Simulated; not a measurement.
# C₂H₃BrO: single points with varied inputs, part 2 of 2

Gaussian basis; the settings change from run to run. Earlier steps stand in the parts before.

## 7. BLYP/aug-cc-pVDZ

This run has high accuracy.

in.yaml

```yaml
crystal:
  periodic: [false, false, false]
  atoms:
    - {symbol: O, position_ang: [-0.667592, -1.071237, 1.409261]}
    - {symbol: C, position_ang: [-0.274073, -0.811547, 0.308920]}
    - {symbol: C, position_ang: [0.325152, 0.518818, -0.051523]}
    - {symbol: Br, position_ang: [-0.576003, 1.197916, -1.627370]}
    - {symbol: H, position_ang: [-0.325428, -1.544638, -0.521166]}
    - {symbol: H, position_ang: [1.376422, 0.407807, -0.320549]}
    - {symbol: H, position_ang: [0.202823, 1.234881, 0.756725]}
basis:
  gaussian: {orbitals: aug-cc-pVDZ}
hamiltonian: {xc: {name: BLYP}}
accuracy: high
```

Run with:

```
dft run in.yaml --threads 2 --pin off --events-out ev --progress --plain --max-ram 4352MiB
```

Log:

```text
Functional definition: BLYP
  name "BLYP"
  cite "Becke, Phys. Rev. A 38, 3098 (1988) doi:10.1103/PhysRevA.38.3098"
  cite "Lee, Yang & Parr, Phys. Rev. B 37, 785 (1988) doi:10.1103/PhysRevB.37.785"
  parameter beta = 0.0042
  parameter a = 0.04918
  parameter b = 0.132
  parameter c = 0.2533
  parameter d = 0.349
  exchange = b88_x(beta = beta)
  correlation = lyp_c(a = a, b = b, c = c, d = d)
2577 factors; integrals over basis functions are off by at most 4.3e-9 eV
mean field evaluation 1: about -74202.2149 eV, gradient 7.3e1 eV
mean field evaluation 2: about -74101.6358 eV, gradient 1.7e2 eV
mean field evaluation 4: about -74214.0882 eV, gradient 2.1e1 eV
mean field evaluation 8: about -74215.0841 eV, gradient 6.7e-1 eV
mean field evaluation 16: about -74215.0844 eV, gradient 1.1e-4 eV
mean field -74215.08435234 eV, -2727.3540451576 hartree, gradient 1.9e-8 eV, S^2 0.000000; 0 other end points of the search recorded, 0 dependent functions left out
reference -74215.08440613 eV, -2727.3540471341 hartree; 29, 29 occupied and 103, 103 virtual orbitals, 2577 factors
Total energy: -74215.08440613 eV, -2727.3540471341 hartree
```

It took 5.5 s on 2 threads of Intel Xeon Platinum 8488C, shared host; peak memory 0.44 GiB.

## 8. RPBE/STO-3G

Set apart from the defaults: D3(BJ) with three-body dispersion.

in.yaml, as its differences from that of step 7:

```diff
@@ -11,4 +11,3 @@
 basis:
-  gaussian: {orbitals: aug-cc-pVDZ}
-hamiltonian: {xc: {name: BLYP}}
-accuracy: high
+  gaussian: {orbitals: STO-3G}
+hamiltonian: {xc: {name: RPBE}, dispersion: d3bjatm}
```

Launched as before.

Log:

```text
Functional definition: RPBE
  name "RPBE"
  cite "Hammer, Hansen & Nørskov, Phys. Rev. B 59, 7413 (1999) doi:10.1103/PhysRevB.59.7413"
  cite "Perdew, Burke & Ernzerhof, Phys. Rev. Lett. 77, 3865 (1996) doi:10.1103/PhysRevLett.77.3865"
  parameter kappa = 0.804
  parameter beta = 0.06672455060314922
  exchange = rpbe_x(kappa = kappa, mu = beta*pi^2/3)
  correlation = pbe_c(beta = beta)
434 factors; integrals over basis functions are off by at most 4.6e-5 eV
mean field evaluation 1: about -73390.0970 eV, gradient 2.2e1 eV
mean field evaluation 2: about -73381.4380 eV, gradient 6.3e1 eV
mean field evaluation 4: about -73391.4793 eV, gradient 1.9e0 eV
mean field evaluation 8: about -73391.4169 eV, gradient 2.9e-2 eV
mean field -73391.41688014 eV, -2697.0848238560 hartree, gradient 1.9e-5 eV, S^2 0.000000; 0 other end points of the search recorded, 0 dependent functions left out
reference -73391.41689605 eV, -2697.0848244407 hartree; 29, 29 occupied and 7, 7 virtual orbitals, 434 factors
Total energy: -73392.18913009 eV, -2697.1132035182 hartree
```

Wall time 0.35 s (2 threads of Intel Xeon Platinum 8488C, shared host).

## 9. r2SCAN0/aug-cc-pVDZ

Set apart from the defaults: charge +1, multiplicity 2, restricted open-shell orbitals, D3(BJ) dispersion, high accuracy.

in.yaml, as its differences from that of step 8:

```diff
@@ -11,3 +11,7 @@
 basis:
-  gaussian: {orbitals: STO-3G}
-hamiltonian: {xc: {name: RPBE}, dispersion: d3bjatm}
+  gaussian: {orbitals: aug-cc-pVDZ}
+total_charge: 1
+magnetization: {spin_polarized: false, initial_magnetization: 1}
+hamiltonian: {xc: {name: r2SCAN0}, dispersion: d3bj}
+accuracy: high
+output: {forces: true}
```

The command is unchanged.

Log:

```text
Warning: the engine holds no damping parameters fitted to this dispersion correction and functional, so the run takes those fitted to r2scan0 beside the three-body term, which d3bj leaves out (hamiltonian.dispersion, under Limitations)
Functional definition: r2SCAN0
  name "r2SCAN0"
  cite "Bursch, Neugebauer, Ehlert & Grimme, J. Chem. Phys. 156, 134105 (2022) doi:10.1063/5.0086040"
  cite "Furness, Kaplan, Ning, Perdew & Sun, J. Phys. Chem. Lett. 11, 8208 (2020) doi:10.1021/acs.jpclett.0c02405"
  cite "Furness, Kaplan, Ning, Perdew & Sun, J. Phys. Chem. Lett. 11, 9248 (2020) doi:10.1021/acs.jpclett.0c03077"
  parent r2scan
  parameter a = 0.25
  parameter k0 = 0.174
  parameter k1 = 0.065
  parameter a1 = 4.9479
  exchange = (1 - a)*r2scan_x(k0 = k0, k1 = k1, a1 = a1) + a*exact_x
  correlation = r2scan_c
2577 factors; integrals over basis functions are off by at most 4.3e-9 eV
mean field evaluation 1: about -74183.9109 eV, gradient 8.3e1 eV
mean field evaluation 2: about -74184.0926 eV, gradient 8.2e1 eV
mean field evaluation 4: about -74195.8832 eV, gradient 4.8e1 eV
mean field evaluation 8: about -74201.9743 eV, gradient 4.1e0 eV
mean field evaluation 16: about -74202.0389 eV, gradient 1.5e-1 eV
mean field evaluation 32: about -74202.0394 eV, gradient 6.8e-5 eV
mean field evaluation 64: about -74171.0407 eV, gradient 5.3e1 eV
mean field -74202.03937176 eV, -2726.8746509633 hartree, gradient 7.3e-8 eV, S^2 0.750000; 5 other end points of the search recorded, 0 dependent functions left out
the calculation of the forces begins
reference -74202.03937655 eV, -2726.8746511395 hartree; 29, 28 occupied and 103, 104 virtual orbitals, 2577 factors
Total energy: -74202.08134848 eV, -2726.8761935795 hartree
Atom 0 at    -0.667592    -1.071237     1.409261 Å, force     0.250362     0.392588    -0.708084 eV/Å
Atom 1 at    -0.274073    -0.811547     0.308920 Å, force    -0.277833    -1.044552     0.181805 eV/Å
Atom 2 at     0.325152     0.518818    -0.051523 Å, force    -0.304070     1.660663    -0.444405 eV/Å
Atom 3 at    -0.576003     1.197916    -1.627370 Å, force     0.212756    -0.315720     0.630081 eV/Å
Atom 4 at    -0.325428    -1.544638    -0.521166 Å, force    -0.032450    -0.257696     0.196730 eV/Å
Atom 5 at     1.376422     0.407807    -0.320549 Å, force     0.173619    -0.506070     0.000116 eV/Å
Atom 6 at     0.202823     1.234881     0.756725 Å, force    -0.022383     0.070787     0.143757 eV/Å
Dipole moment:     0.396581    -0.582192     0.456977 e Å
```

Run time: 32 s. Hardware: 2 threads of Intel Xeon Platinum 8488C, shared host; peak memory 0.95 GiB.

Largest force 1.746 eV/Å.

## 10. B3LYP5/def2-SVPD

Options: atoms shaken by 0.15 Å, density fitting with def2-universal-jkfit, the search for lower states set to full.

in.yaml

```yaml
crystal:
  periodic: [false, false, false]
  atoms:
    - {symbol: O, position_ang: [-0.654460, -1.042337, 1.434671]}
    - {symbol: C, position_ang: [-0.099690, -1.019513, -0.029061]}
    - {symbol: C, position_ang: [0.407297, 0.505218, -0.068985]}
    - {symbol: Br, position_ang: [-0.601311, 0.894716, -1.710913]}
    - {symbol: H, position_ang: [-0.210953, -1.619216, -0.514177]}
    - {symbol: H, position_ang: [1.280330, 0.610655, -0.337577]}
    - {symbol: H, position_ang: [0.022695, 1.442136, 0.706902]}
basis:
  gaussian: {orbitals: def2-SVPD, fitting: {mean_field: def2-universal-jkfit}}
hamiltonian: {xc: {name: B3LYP5}}
scf: {lower_state_search: full}
output: {forces: true}
```

Same command.

Log:

```text
Functional definition: B3LYP5
  name "B3LYP5"
  cite "Stephens, Devlin, Chabalowski & Frisch, J. Phys. Chem. 98, 11623 (1994) doi:10.1021/j100096a001"
  cite "Becke, Phys. Rev. A 38, 3098 (1988) doi:10.1103/PhysRevA.38.3098"
  cite "Lee, Yang & Parr, Phys. Rev. B 37, 785 (1988) doi:10.1103/PhysRevB.37.785"
  cite "Vosko, Wilk & Nusair, Can. J. Phys. 58, 1200 (1980) doi:10.1139/p80-159"
  parameter a0 = 0.2
  parameter ax = 0.72
  parameter ac = 0.81
  exchange = (1 - a0 - ax)*slater_x + ax*b88_x + a0*exact_x
  correlation = (1 - ac)*vwn5_c + ac*lyp_c
547 factors; integrals over basis functions are off by at most 3.4e-1 eV
mean field evaluation 1: about -74182.3807 eV, gradient 5.9e1 eV
mean field evaluation 2: about -74182.3821 eV, gradient 5.9e1 eV
mean field evaluation 4: about -74184.0522 eV, gradient 5.3e1 eV
mean field evaluation 8: about -74190.9368 eV, gradient 9.8e-1 eV
mean field evaluation 16: about -74190.9393 eV, gradient 2.9e-4 eV
mean field evaluation 32: about -74181.6959 eV, gradient 1.9e1 eV
mean field -74190.93925507 eV, -2726.4667291989 hartree, gradient 7.6e-5 eV, S^2 0.000000; 1 other end points of the search recorded, 0 dependent functions left out
the calculation of the forces begins
reference -74190.93951079 eV, -2726.4667385967 hartree; 29, 29 occupied and 99, 99 virtual orbitals, 547 factors
Total energy: -74190.93951079 eV, -2726.4667385967 hartree
Atom 0 at    -0.654460    -1.042337     1.434671 Å, force     2.724261    -1.281935    -8.502997 eV/Å
Atom 1 at    -0.099690    -1.019513    -0.029061 Å, force     1.599547    27.156786    30.066021 eV/Å
Atom 2 at     0.407297     0.505218    -0.068985 Å, force   -10.884765    -1.378528     2.536734 eV/Å
Atom 3 at    -0.601311     0.894716    -1.710913 Å, force    -0.501172     0.752605    -1.155343 eV/Å
Atom 4 at    -0.210953    -1.619216    -0.514177 Å, force    -3.820077   -22.687252   -18.714904 eV/Å
Atom 5 at     1.280330     0.610655    -0.337577 Å, force     9.825690     1.149638    -2.610526 eV/Å
Atom 6 at     0.022695     1.442136     0.706902 Å, force     1.056515    -3.711314    -1.618985 eV/Å
Dipole moment:     0.422835     0.200759    -0.447296 e Å
```

Wall time 2.3 s (2 threads of Intel Xeon Platinum 8488C, shared host); peak memory 0.26 GiB.

Largest force 40.546 eV/Å, dipole 3.11 D.

## 11. All runs side by side

| level | charge | multiplicity | geometry | functions | energy (eV) | time |
| --- | --- | --- | --- | --- | --- | --- |
| SPW92/def2-mTZVPP | 0 | 1 | relaxed | 113 | -74085.654 | 0.7 s |
| revPBE/aug-cc-pVDZ | 0 | 1 | relaxed | 132 | -74208.565 | 1.6 s |
| PBE0/pcseg-2 | 1 | 2 | relaxed | 175 | -74195.688 | 10 s |
| B3LYP/ANO-RCC-VTZP | 0 | 1 | relaxed | 175 | -75095.373 | 7 s |
| PBE0/cc-pVTZ | 1 | 2 | relaxed | 175 | -74195.743 | 6.5 s |
| BLYP/aug-cc-pVDZ | 0 | 1 | relaxed | 132 | -74215.084 | 5.5 s |
| RPBE/STO-3G | 0 | 1 | relaxed | 36 | -73392.189 | 0.35 s |
| r2SCAN0/aug-cc-pVDZ | 1 | 2 | relaxed | 132 | -74202.081 | 32 s |
| B3LYP5/def2-SVPD | 0 | 1 | shaken | 128 | -74190.940 | 2.3 s |

## 12. Summary of results

This closing draws on all 2 parts.

| quantity | value |
| --- | --- |
| runs | 9 |
| quickest | RPBE/STO-3G, 0.35 s |
| slowest | r2SCAN0/aug-cc-pVDZ, 32 s |
| spread of total energies, same state and geometry | 1703.2 eV |
| dipole, same state and geometry | 1.86 to 2.02 D |

In words: Run time spans a factor of 90, from RPBE/STO-3G to r2SCAN0/aug-cc-pVDZ. The jobs differ in tasks and options as well as level. The totals spread over 1703 eV; they can't be compared across methods or bases. Some of these runs are scalar-relativistic and others not, which shifts the totals of all-electron atoms past neon by eV; core potentials, where a basis has them, take the core out of the total altogether. At the PBE0-D4/def2-TZVP geometry and in the same state, runs without warnings or point charges leave forces up to 2.20 eV/Å (revPBE/aug-cc-pVDZ), against 40.5 eV/Å where the atoms were moved. At that geometry and state the dipole changes by 8 % between the lowest and highest value.
